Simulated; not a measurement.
# CO on a GaAs(110) slab cut from the F-43m phase: a probe moved over the surface at fixed height, part 3 of 4

A grid of calculations on CO on a GaAs(110) slab cut from the F-43m phase (6 atoms of substrate and one adsorbate in a 1 × 1 cell), to see where the energy is lowest and how it rises around there.

DFT PBE+D3(BJ), scalar-relativistic, plane waves, PAW.

### Step 10. Grid point (2/4, 2/4) of the map's two axes

Input file input.yaml:

```yaml
crystal:
  lattice:
    - [4.0137031122, 0.0, 0.0]
    - [0.0, 5.6762333766, 0.0]
    - [0.0, 0.0, 23.3352699183]
  atoms:
    - { symbol: Ga, position: [0.5, 0.5, 0.1714143446] }
    - { symbol: As, position: [0.0, 0.25, 0.1714143446] }
    - { symbol: Ga, position: [0.0, 0.065383528, 0.268003505] }
    - { symbol: As, position: [0.5, 0.8102208721, 0.2504948971] }
    - { symbol: Ga, position: [0.5, 0.4894639658, 0.322854636] }
    - { symbol: As, position: [0.0, 0.2887573246, 0.3593388869] }
    - { symbol: O, position: [0.5, 0.7887573246, 0.4836142868] }
    - { symbol: C, position: [0.5, 0.7887573246, 0.5328959109] }
basis:
  ecutwfc: 420
kpoints:
  mp_grid: { grid: [7, 5, 1] }
hamiltonian:
  xc: pbe
  pseudopotentials: { kind: paw, paw: { folder: soft_1 } }
  dispersion: d3bj
scf:
  occupations: { method: gaussian, width: 0.05 }
output:
  forces: true
  eigenvalues: true
efield:
  axis: 3
  dipole_correction: true
  ramp_width: 0.04
```

Run with:

```sh
dft run input.yaml --threads 2 --pin off --max-ram 6144MiB --backend cpu --events-out ev --progress --plain --runs-dir out
```

Output, shortened:

```text
[...]
SCF converged after 11 iterations
Free energy (F): -26735.435320 eV
[...]
E sigma→0 (E₀):  -26735.435320 eV
Fermi energy:    -1.015807 eV
Dipole field:    D = -0.021387 V/Å  (p = -0.062837 e·Å, saw-weighted, corrected)
Work function:   Φ+ = 4.9254 eV   Φ− = 4.4264 eV
Levels:          The Fermi level and band energies are counted from a zero that moves with the ramp; work functions are not
[...]
  atom   2  As     0.00000000     0.32870079    -1.04497336
  atom   3  Ga     0.00000000    -0.00910969     0.01856569
  atom   4  As     0.00000000     0.00024566    -0.00585094
  atom   5  Ga     0.00000000     0.00870196     0.02595398
  atom   6  As    -0.00000000    -0.00395583     0.01596569
  atom   7  O     -0.00000000    -0.00866334     1.49016886
  atom   8  C      0.00000000     0.00391242    -1.54435756
[...]
--- Band table (eV; the first three rows and the last of 12) ---
[...]
```

It took 28 s on 2 threads of Arm Neoverse V2, shared host; peak memory 0.83 GiB.

This gives gap on the mesh 0.41 eV (a mesh can miss band crossings, so it may be none); dipole along +c -0.063 e·Å per cell.

### Step 11. Point (1/4, 0/4) of the map's two axes

Edit input.yaml of step 10 so:

```diff
@@ -12,4 +12,4 @@
     - { symbol: As, position: [0.0, 0.2887573246, 0.3593388869] }
-    - { symbol: O, position: [0.5, 0.7887573246, 0.4836142868] }
-    - { symbol: C, position: [0.5, 0.7887573246, 0.5328959109] }
+    - { symbol: O, position: [0.25, 0.2887573246, 0.4836142868] }
+    - { symbol: C, position: [0.25, 0.2887573246, 0.5328959109] }
 basis:
```

Run with:

```sh
dft run input.yaml --threads 2 --pin off --max-ram 6144MiB --backend cpu --events-out ev --progress --plain --runs-dir out
```

Output, shortened:

```text
[...]
SCF converged after 11 iterations
Free energy (F): -26735.334450 eV
[...]
E sigma→0 (E₀):  -26735.334450 eV
Fermi energy:    -0.935836 eV
Dipole field:    D = -0.013332 V/Å  (p = -0.039169 e·Å, saw-weighted, corrected)
Work function:   Φ+ = 4.7550 eV   Φ− = 4.4439 eV
Levels:          The Fermi level and band energies are counted from a zero that moves with the ramp; work functions are not
[...]
  atom   2  As     0.00311443     0.33481634    -1.06285038
  atom   3  Ga    -0.01394394     0.02046601    -0.00016979
  atom   4  As    -0.00564607     0.00261906     0.00280054
  atom   5  Ga     0.01694628    -0.01705562    -0.02759001
  atom   6  As    -0.12251896    -0.01872542    -0.21750424
  atom   7  O      0.14837317     0.01826958     1.74201083
  atom   8  C     -0.02537886    -0.00639099    -1.47591449
[...]
--- Band table (eV; the first three rows and the last of 18) ---
[...]
```

Wall time 42 s (2 threads of Arm Neoverse V2, shared host); peak memory 0.93 GiB.

Read from this run: gap on the mesh 0.41 eV (a mesh can miss band crossings, so it may be none); dipole along +c -0.039 e·Å per cell.

### Step 12. Grid point (1/4, 2/4) of the map's two axes

Edit input.yaml of step 11 so:

```diff
@@ -12,4 +12,4 @@
     - { symbol: As, position: [0.0, 0.2887573246, 0.3593388869] }
-    - { symbol: O, position: [0.25, 0.2887573246, 0.4836142868] }
-    - { symbol: C, position: [0.25, 0.2887573246, 0.5328959109] }
+    - { symbol: O, position: [0.25, 0.7887573246, 0.4836142868] }
+    - { symbol: C, position: [0.25, 0.7887573246, 0.5328959109] }
 basis:
```

Run with:

```sh
dft run input.yaml --threads 2 --pin off --max-ram 6144MiB --backend cpu --events-out ev --progress --plain --runs-dir out
```

Output, shortened:

```text
[...]
SCF converged after 11 iterations
Free energy (F): -26735.432012 eV
[...]
E sigma→0 (E₀):  -26735.432012 eV
Fermi energy:    -1.017504 eV
Dipole field:    D = -0.021526 V/Å  (p = -0.063245 e·Å, saw-weighted, corrected)
Work function:   Φ+ = 4.9304 eV   Φ− = 4.4281 eV
Levels:          The Fermi level and band energies are counted from a zero that moves with the ramp; work functions are not
[...]
  atom   2  As     0.00007849     0.32872785    -1.04514346
  atom   3  Ga    -0.00145418    -0.00856116     0.01854720
  atom   4  As    -0.00026477     0.00007952    -0.00583351
  atom   5  Ga    -0.00083455     0.00767731     0.02115578
  atom   6  As    -0.00257937    -0.00239544     0.01253036
  atom   7  O      0.00778370    -0.00924668     1.49680122
  atom   8  C     -0.00260065     0.00385376    -1.54221092
[...]
--- Band table (eV; the first three rows and the last of 18) ---
[...]
```

Run time: 43 s. Hardware: 2 threads of Arm Neoverse V2, shared host; peak memory 0.93 GiB.

This gives gap on the mesh 0.41 eV (a mesh can miss band crossings, so it may be none); dipole along +c -0.063 e·Å per cell.

### Step 13. Grid point (2/4, 1/4) of the map's two axes

Edit input.yaml of step 12 so:

```diff
@@ -12,4 +12,4 @@
     - { symbol: As, position: [0.0, 0.2887573246, 0.3593388869] }
-    - { symbol: O, position: [0.25, 0.7887573246, 0.4836142868] }
-    - { symbol: C, position: [0.25, 0.7887573246, 0.5328959109] }
+    - { symbol: O, position: [0.5, 0.5387573246, 0.4836142868] }
+    - { symbol: C, position: [0.5, 0.5387573246, 0.5328959109] }
 basis:
```

Run with:

```sh
dft run input.yaml --threads 2 --pin off --max-ram 6144MiB --backend cpu --events-out ev --progress --plain --runs-dir out
```

Output, shortened:

```text
Warning: RAYON_NUM_THREADS=2 ignored (pool sized by the plan → 2); use --threads N
[...]
[... 5 set-up lines as earlier in the session ...]
[...]
  atom   1  Ga    -0.00000000    -0.32208814     1.04640287
  atom   2  As     0.00000000     0.32655656    -1.04959776
  atom   3  Ga     0.00000000    -0.00096411     0.02161260
  atom   4  As     0.00000000    -0.00208636    -0.00658639
  atom   5  Ga    -0.00000000    -0.00598596     0.01607796
  atom   6  As    -0.00000000    -0.01268044    -0.01671151
  atom   7  O      0.00000000     0.02416904     1.51845804
  atom   8  C     -0.00000000    -0.00692294    -1.52963211
[...]
--- Band table (eV; the first three rows and the last of 12) ---
[...]
```

Run time: 28 s. Hardware: 2 threads of Arm Neoverse V2, shared host; peak memory 0.84 GiB.

From the log: gap on the mesh 0.42 eV (a mesh can miss band crossings, so it may be none); dipole along +c -0.054 e·Å per cell.

### Step 14. Grid point (2/4, 3/4) of the map's two axes

Edit input.yaml of step 13 so:

```diff
@@ -12,4 +12,4 @@
     - { symbol: As, position: [0.0, 0.2887573246, 0.3593388869] }
-    - { symbol: O, position: [0.5, 0.5387573246, 0.4836142868] }
-    - { symbol: C, position: [0.5, 0.5387573246, 0.5328959109] }
+    - { symbol: O, position: [0.5, 1.0387573246, 0.4836142868] }
+    - { symbol: C, position: [0.5, 1.0387573246, 0.5328959109] }
 basis:
```

Run with:

```sh
dft run input.yaml --threads 2 --pin off --max-ram 6144MiB --backend cpu --events-out ev --progress --plain --runs-dir out
```

Output, shortened:

```text
[...]
SCF converged after 11 iterations
Free energy (F): -26735.421187 eV
[...]
E sigma→0 (E₀):  -26735.421187 eV
Fermi energy:    -1.017626 eV
Dipole field:    D = -0.021926 V/Å  (p = -0.064419 e·Å, saw-weighted, corrected)
Work function:   Φ+ = 4.9414 eV   Φ− = 4.4298 eV
Levels:          The Fermi level and band energies are counted from a zero that moves with the ramp; work functions are not
[...]
  atom   2  As     0.00000000     0.33193078    -1.04495638
  atom   3  Ga     0.00000000    -0.00470260     0.01236919
  atom   4  As     0.00000000     0.00396945    -0.00275503
  atom   5  Ga    -0.00000000    -0.00423420     0.00793934
  atom   6  As     0.00000000     0.01095367     0.00073270
  atom   7  O     -0.00000000    -0.02278508     1.52717731
  atom   8  C      0.00000000     0.00665068    -1.54147479
[...]
--- Band table (eV; the first three rows and the last of 12) ---
[...]
```

Run time: 28 s. Hardware: 2 threads of Arm Neoverse V2, shared host; peak memory 0.84 GiB.

This gives gap on the mesh 0.41 eV (a mesh can miss band crossings, so it may be none); dipole along +c -0.064 e·Å per cell.

(Part 3 of 4 ends here.)
